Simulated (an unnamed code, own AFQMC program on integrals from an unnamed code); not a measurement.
# YNH3O (quartet): quantum Monte Carlo beside coupled cluster as a fragment species, def2-TZVP

How near does AFQMC come to the top of the ladder for YNH3O (quartet)?

Computed with the unnamed code, Gaussian basis, and an in-house AFQMC program on its integrals; all values are calculated. Level: def2-TZVP, frozen cores.

The runs, in order: PBE (unrestricted); CCSD(T) on UHF; CCSD(T) on UHF; r2SCAN (unrestricted); PBE0 (unrestricted); B3LYP (unrestricted); wB97M-V (unrestricted); CCSD(T) on UHF; B2PLYP (unrestricted); Phaseless AFQMC, CISD trial on UHF.

1 further run of the same task is left out (it didn't finish).

### 1 The system

The geometry is a PBE0/def2-SVP stationary point (not a proven minimum). No spin-orbit coupling is included. Elements past krypton take def2 core potentials.

6 atoms, charge 0, spin multiplicity 4.

Atoms are counted from 1 here; the program's logs count them from 0.

Bond lengths: Y1–N2 2.597 Å, Y1–O3 2.003 Å, N2–H4 1.032 Å, N2–H5 1.032 Å, O3–H6 0.956 Å. Angles: N2–Y1–O3 179.6°, Y1–N2–H4 127.1°, Y1–N2–H5 127.0°, H4–N2–H5 105.8°, Y1–O3–H6 179.8°.

### 2 PBE (unrestricted)

Input file in.yaml:

```yaml
crystal:
  periodic: [false, false, false]
  atoms:
    - {symbol: Y, position_ang: [0.846031, -1.172268, -0.549670]}
    - {symbol: N, position_ang: [1.587210, 1.136350, -1.481271]}
    - {symbol: O, position_ang: [0.260895, -2.950992, 0.161517]}
    - {symbol: H, position_ang: [2.552559, 1.461524, -1.644495]}
    - {symbol: H, position_ang: [0.975737, 1.917255, -1.764966]}
    - {symbol: H, position_ang: [-0.020772, -3.799319, 0.499176]}
basis:
  gaussian: {orbitals: def2-TZVP}
magnetization: {spin_polarized: true, initial_magnetization: 3}
hamiltonian: {xc: {name: PBE}}
output: {orbitals: {seedname: orbitals}}
```

Run with:

```
$ dft run in.yaml --threads 1 --pin off --events-out ev --progress --plain --max-ram 8192MiB --backend cpu
```

What it wrote:

```text
Functional definition: PBE
  name "PBE"
  cite "Perdew, Burke & Ernzerhof, Phys. Rev. Lett. 77, 3865 (1996) doi:10.1103/PhysRevLett.77.3865"
  parent pbe
  parameter kappa = 0.804
  parameter beta = 0.06672455060314922
  exchange = pbe_x(kappa = kappa, mu = beta*pi^2/3)
  correlation = pbe_c(beta = beta)
774 factors; their error is unknown
mean field evaluation 1: about -4612.0092 eV, gradient 5.8e1 eV
mean field evaluation 2: about -4441.9634 eV, gradient 1.3e2 eV
mean field evaluation 4: about -4621.6935 eV, gradient 2.1e1 eV
mean field evaluation 8: about -4624.3279 eV, gradient 2.0e0 eV
mean field evaluation 16: about -4624.3491 eV, gradient 3.7e-3 eV
mean field evaluation 32: about -4624.3491 eV, gradient 3.6e-5 eV
mean field evaluation 64: about -4612.8997 eV, gradient 3.5e1 eV
mean field evaluation 96: about -4624.3016 eV, gradient 8.3e-1 eV
mean field evaluation 128: about -4623.8941 eV, gradient 1.5e-1 eV
mean field evaluation 160: about -4624.2749 eV, gradient 9.1e-1 eV
mean field -4624.34910766 eV, -169.9416952102 hartree, gradient 1.2e-6 eV, S^2 3.753703; 11 other end points of the search recorded, 0 dependent functions left out
reference -4624.34917405 eV, -169.9416976500 hartree; 16, 13 occupied and 104, 107 virtual orbitals, 774 factors
Total energy: -4624.34917405 eV, -169.9416976500 hartree
```

Wall time 34 s (1 thread of AMD EPYC 7R13 (Zen 3), shared host); peak memory 3.9 GiB.

From the report: ⟨S²⟩ of the determinant 3.754 (pure quartet: 3.75).

### 3 CCSD(T) on UHF

in.yaml: that of step 2 with these lines changed.

```diff
@@ -12,3 +12,2 @@
 magnetization: {spin_polarized: true, initial_magnetization: 3}
-hamiltonian: {xc: {name: PBE}}
-output: {orbitals: {seedname: orbitals}}
+correlation: {method: ccsd_t, electrons: outside_noble_gas, hamiltonian_folder: ham}
```

Run with:

```
$ dft run in.yaml --threads 1 --pin off --events-out ev --progress --plain --max-ram 24576MiB --backend cuda --devices 0, --max-vram 18GiB
```

What it wrote, cut to the lines that bear on the results:

```text
Functional definition: HF
  name "HF"
  cite "Fock, Z. Phys. 61, 126 (1930) doi:10.1007/BF01340294"
  parent pbe
[...]
910 factors; integrals over basis functions are off by at most 1.0e-3 eV
[...]
mean field -4598.04736990 eV, -168.9751241754 hartree, gradient 6.6e-10 eV, S^2 3.763420; 34 other end points of the search recorded, 0 dependent functions left out
determinant -4598.04736990 eV, -168.9751241754 hartree, with singles and doubles -4611.11767534 eV, -169.4554490408 hartree
determinant -4598.04484380 eV, -168.9750313429 hartree, with singles and doubles -4611.11384186 eV, -169.4553081630 hartree
determinant -4598.03609445 eV, -168.9747098104 hartree, with singles and doubles -4611.06958561 eV, -169.4536817758 hartree
determinant -4598.00980364 eV, -168.9737436407 hartree, with singles and doubles -4611.08194167 eV, -169.4541358527 hartree
[...]
determinant -4598.04484380 eV, -168.9750313429 hartree, with singles and doubles -4611.07917713 eV, -169.4540342577 hartree
determinant -4598.03609445 eV, -168.9747098104 hartree, with singles and doubles -4611.03562877 eV, -169.4524338850 hartree
determinant -4598.00980364 eV, -168.9737436407 hartree, with singles and doubles -4611.05186592 eV, -169.4530305895 hartree
determinant -4597.87635590 eV, -168.9688395269 hartree, with singles and doubles -4610.85023720 eV, -169.4456208707 hartree
6 core orbitals not correlated: weight in the atoms' cores, before any rotation towards them, 0.614 or more for the frozen orbitals, at most 0.344 for the correlated occupied ones
reference -4598.04736990 eV, -168.9751241754 hartree; 10, 7 occupied and 104, 107 virtual orbitals, 910 factors
second order -12.47346327 eV of doubles, -0.00000000 eV of singles
cycle   1  -13.03553080 eV  change    1.0e-6 eV  update   5.0e-6
perturbative correction -0.43120704 eV, -0.0158465663 hartree
Total energy: -4611.51410774 eV, -169.4700176628 hartree
```

Run time: 37 s. Hardware: 1 × NVIDIA H100 80GB HBM3 with 1 thread of AMD EPYC 7R13 (Zen 3), shared host; peak host memory 3.9 GiB.

From the report: ⟨S²⟩ of the determinant 3.763 (pure quartet: 3.75); correlation -13.4667 eV; T1 0.015; largest double amplitude 0.03.

This run also writes the integrals to the folder ham.

### 4 CCSD(T) on UHF

in.yaml: that of step 3 with these lines changed.

```diff
@@ -10,4 +10,4 @@
 basis:
-  gaussian: {orbitals: def2-TZVP}
+  gaussian: {orbitals: def2-TZVPP}
 magnetization: {spin_polarized: true, initial_magnetization: 3}
-correlation: {method: ccsd_t, electrons: outside_noble_gas, hamiltonian_folder: ham}
+correlation: {method: ccsd_t, electrons: outside_noble_gas}
```

Launched as before.

What it wrote, cut to the lines that bear on the results:

```text
Functional definition: HF
  name "HF"
  cite "Fock, Z. Phys. 61, 126 (1930) doi:10.1007/BF01340294"
  parent pbe
[...]
1011 factors; integrals over basis functions are off by at most 6.9e-4 eV
[...]
mean field -4598.19547557 eV, -168.9805669584 hartree, gradient 6.8e-10 eV, S^2 3.763613; 31 other end points of the search recorded, 0 dependent functions left out
determinant -4598.19547557 eV, -168.9805669584 hartree, with singles and doubles -4611.60171886 eV, -169.4732373122 hartree
determinant -4598.19303053 eV, -168.9804771049 hartree, with singles and doubles -4611.59963080 eV, -169.4731605774 hartree
determinant -4598.17596277 eV, -168.9798498763 hartree, with singles and doubles -4611.52670525 eV, -169.4704806129 hartree
determinant -4598.01454679 eV, -168.9739179482 hartree, with singles and doubles -4611.33458873 eV, -169.4634204608 hartree
[...]
determinant -4598.19547557 eV, -168.9805669584 hartree, with singles and doubles -4611.53828223 eV, -169.4709060591 hartree
determinant -4598.19303053 eV, -168.9804771049 hartree, with singles and doubles -4611.53467338 eV, -169.4707734363 hartree
determinant -4598.17596277 eV, -168.9798498763 hartree, with singles and doubles -4611.46156665 eV, -169.4680868134 hartree
determinant -4598.01454679 eV, -168.9739179482 hartree, with singles and doubles -4611.27014933 eV, -169.4610523568 hartree
6 core orbitals not correlated: weight in the atoms' cores, before any rotation towards them, 0.611 or more for the frozen orbitals, at most 0.349 for the correlated occupied ones
reference -4598.19547557 eV, -168.9805669584 hartree; 10, 7 occupied and 144, 147 virtual orbitals, 1011 factors
second order -12.79837811 eV of doubles, -0.00000000 eV of singles
cycle   1  -13.34280755 eV  change   -8.9e-7 eV  update   5.3e-6
perturbative correction -0.46569249 eV, -0.0171138832 hartree
Total energy: -4612.00397560 eV, -169.4880199748 hartree
```

It took 33 s on 1 × NVIDIA H100 80GB HBM3 with 1 thread of AMD EPYC 7R13 (Zen 3), shared host; peak host memory 3.9 GiB.

From the report: ⟨S²⟩ of the determinant 3.764 (pure quartet: 3.75); correlation -13.8085 eV; T1 0.015; largest double amplitude 0.03.

### 5 r2SCAN (unrestricted)

in.yaml: that of step 4 with these lines changed.

```diff
@@ -10,4 +10,4 @@
 basis:
-  gaussian: {orbitals: def2-TZVPP}
+  gaussian: {orbitals: def2-TZVP}
 magnetization: {spin_polarized: true, initial_magnetization: 3}
-correlation: {method: ccsd_t, electrons: outside_noble_gas}
+hamiltonian: {xc: {name: r2SCAN}}
```

Run with:

```
$ dft run in.yaml --threads 1 --pin off --events-out ev --progress --plain --max-ram 8192MiB --backend cpu
```

What it wrote, cut to the lines that bear on the results:

```text
Functional definition: r2SCAN
  name "r2SCAN"
  cite "Furness, Kaplan, Ning, Perdew & Sun, J. Phys. Chem. Lett. 11, 8208 (2020) doi:10.1021/acs.jpclett.0c02405"
  cite "Furness, Kaplan, Ning, Perdew & Sun, J. Phys. Chem. Lett. 11, 9248 (2020) doi:10.1021/acs.jpclett.0c03077"
  parent r2scan
[...]
774 factors; their error is unknown
[...]
mean field -4626.99660299 eV, -170.0389888689 hartree, gradient 9.1e-6 eV, S^2 3.757124; 10 other end points of the search recorded, 0 dependent functions left out
reference -4626.99663765 eV, -170.0389901425 hartree; 16, 13 occupied and 104, 107 virtual orbitals, 774 factors
Total energy: -4626.99663765 eV, -170.0389901425 hartree
```

Wall time 57 s (1 thread of AMD EPYC 7R13 (Zen 3), shared host); peak memory 3.9 GiB.

From the report: ⟨S²⟩ of the determinant 3.757 (pure quartet: 3.75).

### 6 PBE0 (unrestricted)

in.yaml: that of step 5 with these lines changed.

```diff
@@ -12,2 +12,3 @@
 magnetization: {spin_polarized: true, initial_magnetization: 3}
-hamiltonian: {xc: {name: r2SCAN}}
+hamiltonian: {xc: {name: PBE0}}
+output: {orbitals: {seedname: orbitals}}
```

Launched as before.

What it wrote, cut to the lines that bear on the results:

```text
Functional definition: PBE0
  name "PBE0"
  cite "Adamo & Barone, J. Chem. Phys. 110, 6158 (1999) doi:10.1063/1.478522"
  cite "Perdew, Burke & Ernzerhof, Phys. Rev. Lett. 77, 3865 (1996) doi:10.1103/PhysRevLett.77.3865"
  parent pbe
[...]
820 factors; their error is unknown
[...]
mean field -4623.97921228 eV, -169.9281018057 hartree, gradient 3.5e-6 eV, S^2 3.755235; 7 other end points of the search recorded, 0 dependent functions left out
reference -4623.97926081 eV, -169.9281035890 hartree; 16, 13 occupied and 104, 107 virtual orbitals, 820 factors
Total energy: -4623.97926081 eV, -169.9281035890 hartree
```

It took 25 s on 1 thread of AMD EPYC 7R13 (Zen 3), shared host; peak memory 3.9 GiB.

From the report: ⟨S²⟩ of the determinant 3.755 (pure quartet: 3.75).

### 7 B3LYP (unrestricted)

in.yaml: that of step 6 with these lines changed.

```diff
@@ -12,3 +12,2 @@
 magnetization: {spin_polarized: true, initial_magnetization: 3}
-hamiltonian: {xc: {name: PBE0}}
-output: {orbitals: {seedname: orbitals}}
+hamiltonian: {xc: {name: B3LYP}}
```

Launched as before.

What it wrote, cut to the lines that bear on the results:

```text
Functional definition: B3LYP
  name "B3LYP"
  cite "Stephens, Devlin, Chabalowski & Frisch, J. Phys. Chem. 98, 11623 (1994) doi:10.1021/j100096a001"
  cite "Becke, Phys. Rev. A 38, 3098 (1988) doi:10.1103/PhysRevA.38.3098"
  cite "Lee, Yang & Parr, Phys. Rev. B 37, 785 (1988) doi:10.1103/PhysRevB.37.785"
  cite "Vosko, Wilk & Nusair, Can. J. Phys. 58, 1200 (1980) doi:10.1139/p80-159"
[...]
805 factors; their error is unknown
[...]
mean field -4628.77367230 eV, -170.1042949616 hartree, gradient 9.8e-6 eV, S^2 3.753985; 9 other end points of the search recorded, 0 dependent functions left out
reference -4628.77393611 eV, -170.1043046562 hartree; 16, 13 occupied and 104, 107 virtual orbitals, 805 factors
Total energy: -4628.77393611 eV, -170.1043046562 hartree
```

Run time: 27 s. Hardware: 1 thread of AMD EPYC 7R13 (Zen 3), shared host; peak memory 3.9 GiB.

From the report: ⟨S²⟩ of the determinant 3.754 (pure quartet: 3.75).

### 8 wB97M-V (unrestricted)

in.yaml: that of step 7 with these lines changed.

```diff
@@ -12,2 +12,3 @@
 magnetization: {spin_polarized: true, initial_magnetization: 3}
-hamiltonian: {xc: {name: B3LYP}}
+hamiltonian: {xc: {name: wB97M-V}}
+output: {orbitals: {seedname: orbitals}}
```

Launched as before.

What it wrote, cut to the lines that bear on the results:

```text
Functional definition: wB97M-V
  name "wB97M-V"
  cite "Mardirossian & Head-Gordon, J. Chem. Phys. 144, 214110 (2016) doi:10.1063/1.4952647"
  cite "Becke, J. Chem. Phys. 107, 8554 (1997) doi:10.1063/1.475007"
  cite "Vydrov & Van Voorhis, J. Chem. Phys. 133, 244103 (2010) doi:10.1063/1.3521275"
  # Of w^i u^j: cxij and so on, Table III.
[...]
  gx(w, u) = 1 - cx + cx01*u + cx10*w
  gss(w, u) = css00 + css04*u^4 + css10*w + css20*w^2 + css43*w^4*u^3
  gos(w, u) = cos00 + cos10*w + (cos20 + cos21*u)*w^2 + (cos60 + cos61*u)*w^6
[...]
      + integral(e_c_pw_mod_opposite_spin*gos(b97_w_opposite, b97_u_opposite)) + vv10(b, c)
787 factors; their error is unknown
216 factors; integrals over basis functions are off by at most 6.5e-5 eV
[...]
mean field -4624.55620835 eV, -169.9493060200 hartree, gradient 7.3e-6 eV, S^2 3.754257; 6 other end points of the search recorded, 0 dependent functions left out
reference -4624.55626790 eV, -169.9493082086 hartree; 16, 13 occupied and 104, 107 virtual orbitals, 787 factors
Total energy: -4624.55626790 eV, -169.9493082086 hartree
```

It took 68 s on 1 thread of AMD EPYC 7R13 (Zen 3), shared host; peak memory 3.9 GiB.

From the report: ⟨S²⟩ of the determinant 3.754 (pure quartet: 3.75).

### 9 CCSD(T) on UHF

in.yaml: that of step 8 with these lines changed.

```diff
@@ -10,5 +10,4 @@
 basis:
-  gaussian: {orbitals: def2-TZVP}
+  gaussian: {orbitals: "def2-QZVPP.json"}
 magnetization: {spin_polarized: true, initial_magnetization: 3}
-hamiltonian: {xc: {name: wB97M-V}}
-output: {orbitals: {seedname: orbitals}}
+correlation: {method: ccsd_t, electrons: outside_noble_gas}
```

Run with:

```
$ dft run in.yaml --threads 1 --pin off --events-out ev --progress --plain --max-ram 24576MiB --backend cuda --devices 0, --max-vram 18GiB
```

What it wrote, cut to the lines that bear on the results:

```text
Functional definition: HF
  name "HF"
  cite "Fock, Z. Phys. 61, 126 (1930) doi:10.1007/BF01340294"
  parent pbe
[...]
1741 factors; integrals over basis functions are off by at most 7.0e-4 eV
[...]
mean field -4598.42163985 eV, -168.9888783424 hartree, gradient 8.2e-10 eV, S^2 3.763982; 36 other end points of the search recorded, 0 dependent functions left out
determinant -4598.42163985 eV, -168.9888783424 hartree, with singles and doubles -4612.83114361 eV, -169.5184178386 hartree
determinant -4598.41935996 eV, -168.9887945579 hartree, with singles and doubles -4612.82697663 eV, -169.5182647047 hartree
determinant -4598.41581256 eV, -168.9886641933 hartree, with singles and doubles -4612.75083558 eV, -169.5154665726 hartree
determinant -4598.25355942 eV, -168.9827015006 hartree, with singles and doubles -4612.55635908 eV, -169.5083196931 hartree
[...]
determinant -4598.42163985 eV, -168.9888783424 hartree, with singles and doubles -4612.62207362 eV, -169.5107346579 hartree
determinant -4598.41935996 eV, -168.9887945579 hartree, with singles and doubles -4612.61865263 eV, -169.5106089391 hartree
determinant -4598.41581256 eV, -168.9886641933 hartree, with singles and doubles -4612.54803152 eV, -169.5080136609 hartree
determinant -4598.25355942 eV, -168.9827015006 hartree, with singles and doubles -4612.35316443 eV, -169.5008524274 hartree
6 core orbitals not correlated: weight in the atoms' cores, before any rotation towards them, 0.607 or more for the frozen orbitals, at most 0.353 for the correlated occupied ones
reference -4598.42163985 eV, -168.9888783424 hartree; 10, 7 occupied and 269, 272 virtual orbitals, 1741 factors
second order -13.79162524 eV of doubles, -0.00000000 eV of singles
cycle   1  -14.20044193 eV  change   -8.2e-6 eV  update   7.8e-6
perturbative correction -0.53505945 eV, -0.0196630721 hartree
Total energy: -4613.15714123 eV, -169.5303980299 hartree
```

It took 3.2 min on 1 × NVIDIA H100 80GB HBM3 with 1 thread of AMD EPYC 7R13 (Zen 3), shared host; peak host memory 3.9 GiB.

From the report: ⟨S²⟩ of the determinant 3.764 (pure quartet: 3.75); correlation -14.7355 eV; T1 0.015; largest double amplitude 0.03.

### 10 B2PLYP (unrestricted)

in.yaml: that of step 9 with these lines changed.

```diff
@@ -10,4 +10,5 @@
 basis:
-  gaussian: {orbitals: "def2-QZVPP.json"}
+  gaussian: {orbitals: def2-TZVP}
 magnetization: {spin_polarized: true, initial_magnetization: 3}
-correlation: {method: ccsd_t, electrons: outside_noble_gas}
+hamiltonian: {xc: {name: B2PLYP}}
+correlation: {electrons: outside_noble_gas}
```

Run with:

```
$ dft run in.yaml --threads 1 --pin off --events-out ev --progress --plain --max-ram 8192MiB --backend cpu
```

What it wrote, cut to the lines that bear on the results:

```text
Functional definition: B2PLYP
  name "B2PLYP"
  cite "Grimme, J. Chem. Phys. 124, 034108 (2006) doi:10.1063/1.2148954"
  cite "Becke, Phys. Rev. A 38, 3098 (1988) doi:10.1103/PhysRevA.38.3098"
  cite "Lee, Yang & Parr, Phys. Rev. B 37, 785 (1988) doi:10.1103/PhysRevB.37.785"
[...]
910 factors; integrals over basis functions are off by at most 1.0e-3 eV
[...]
mean field -4617.62731165 eV, -169.6946737630 hartree, gradient 2.4e-9 eV, S^2 3.756589; 7 other end points of the search recorded, 0 dependent functions left out
6 core orbitals not correlated: weight in the atoms' cores, before any rotation towards them, 0.803 or more for the frozen orbitals, at most 0.163 for the correlated occupied ones
reference -4617.62747503 eV, -169.6946797672 hartree; 10, 7 occupied and 104, 107 virtual orbitals, 910 factors
second order -15.15482664 eV of doubles, -0.00000000 eV of singles
Total energy: -4621.71927823 eV, -169.8450507610 hartree
```

Wall time 56 s (1 thread of AMD EPYC 7R13 (Zen 3), shared host); peak memory 3.9 GiB.

From the report: ⟨S²⟩ of the determinant 3.757 (pure quartet: 3.75).

### 11 Phaseless AFQMC, CISD trial on UHF

It reads the integrals that the CCSD(T) run on this determinant wrote.

Run with:

```
$ afqmc ham --method phaseless --trial cisd --walkers 1000 --populations 20 --least-time 60 --time-step 0.005 --steps-per-block 50 --equilibration-blocks 40 --max-blocks 4000 --target-error 0.00024 --factor-cut 1e-05 --start spin_pure --seed 1389 --release-times 0.24,0.6,1.2,1.8,2.6 --release-step 0.04 --release-every 4 --taylor-order 6
```

What it wrote:

```text
orbitals 114  electrons 10 7  factors 865 of 910
reference energy -168.97512418 Eh
CCSD correlation -0.47904705 Eh in 23 cycles, weight of the determinant in the CISD state 0.8637
energy of the start -169.453564 Eh
 block  time / (1/Eh)  mean weight  energy / Eh
     1     0.250  1.0008  -169.448896
     2     0.500  0.9997  -169.456402
     3     0.750  0.9992  -169.461122
     4     1.000  0.9994  -169.464494
     5     1.250  0.9986  -169.467390
     6     1.500  1.0004  -169.466188
     7     1.750  1.0004  -169.465691
     8     2.000  1.0003  -169.466896
     9     2.250  0.9998  -169.470609
    10     2.500  1.0002  -169.470378
    13     3.250  0.9992  -169.468996
    17     4.250  0.9998  -169.474979
    21     5.250  1.0000  -169.472506
    25     6.250  1.0017  -169.471884
    29     7.250  1.0006  -169.469803
    33     8.250  1.0002  -169.476809
    37     9.250  0.9999  -169.471112
    41    10.250  0.9999  -169.469838
    45    11.250  0.9997  -169.470167
    49    12.250  0.9995  -169.471223
    53    13.250  0.9997  -169.469440
    57    14.250  0.9997  -169.472292
    61    15.250  1.0011  -169.469097
    65    16.250  1.0006  -169.468708
    69    17.250  1.0003  -169.477890
    73    18.250  1.0010  -169.468928
    77    19.250  0.9994  -169.468209
    81    20.250  1.0011  -169.472429
    85    21.250  1.0000  -169.467595
    89    22.250  1.0001  -169.471882
    93    23.250  1.0014  -169.471461
    97    24.250  1.0000  -169.470654
   101    25.250  0.9991  -169.467136
   105    26.250  0.9994  -169.470880
   109    27.250  1.0005  -169.471116
   113    28.250  1.0004  -169.470170
   117    29.250  0.9990  -169.466659
   121    30.250  1.0005  -169.469774
   125    31.250  0.9999  -169.470705
   129    32.250  1.0002  -169.471237
   133    33.250  1.0006  -169.473543
   137    34.250  0.9993  -169.478191
   141    35.250  1.0000  -169.471031
   145    36.250  0.9979  -169.471167
   149    37.250  0.9988  -169.469648
   153    38.250  1.0004  -169.468768
   157    39.250  0.9995  -169.471583
   161    40.250  1.0000  -169.469088
   165    41.250  0.9995  -169.472354
   169    42.250  0.9997  -169.471728
   173    43.250  0.9992  -169.471830
   177    44.250  0.9996  -169.473763
   181    45.250  0.9973  -169.472145
   185    46.250  0.9998  -169.473180
   189    47.250  1.0007  -169.470068
   193    48.250  1.0011  -169.468464
error from the spread of 20 populations
released: time / (1/Eh)  energy / Eh  error  mean overlap
  0.24  -169.471621  0.000309  0.9914
  0.60  -169.471432  0.000266  0.9876
  1.20  -169.472154  0.000412  0.9707
  1.80  -169.472930  0.000868  0.9391
  2.60  -169.474162  0.002228  0.9279
energy -169.471217 +/- 0.000357 Eh
```

Energy -4611.5468 ± 0.0097 eV. Caveats: constraint bias not in the error.

### 12 AFQMC on the ladder

On the UHF determinant, counted from CCSD(T) (a yardstick, not exact):

```tsv
level	energy (eV)	from CCSD(T) (meV)	statistical error (meV)
HF	-4598.0474	+13466.7	
MP2	-4610.5208	+993.3	
CCSD	-4611.0829	+431.2	
CCSD(T)	-4611.5141	0.0	
Phaseless AFQMC, CISD trial, step 0.005, 1000 walkers	-4611.5468	-32.6	9.7
```

The functionals' totals stand on their own zeros and serve differences with other points: PBE -4624.349 eV; r2SCAN -4626.997 eV; PBE0 -4623.979 eV; B3LYP -4628.774 eV; wB97M-V -4624.556 eV; B2PLYP -4621.719 eV.

### 13 What came out

| quantity | value |
| --- | --- |
| Phaseless AFQMC, CISD trial on UHF from CCSD(T) | -32.6 ± 9.7 meV |

On UHF the phaseless walk with the CISD trial lies -32.6 meV from CCSD(T), 3 times its error bar. Error bars are statistical and leave out the constraint, the time step and what remains of the start. Y carries a core potential, and spin-orbit coupling is left out.
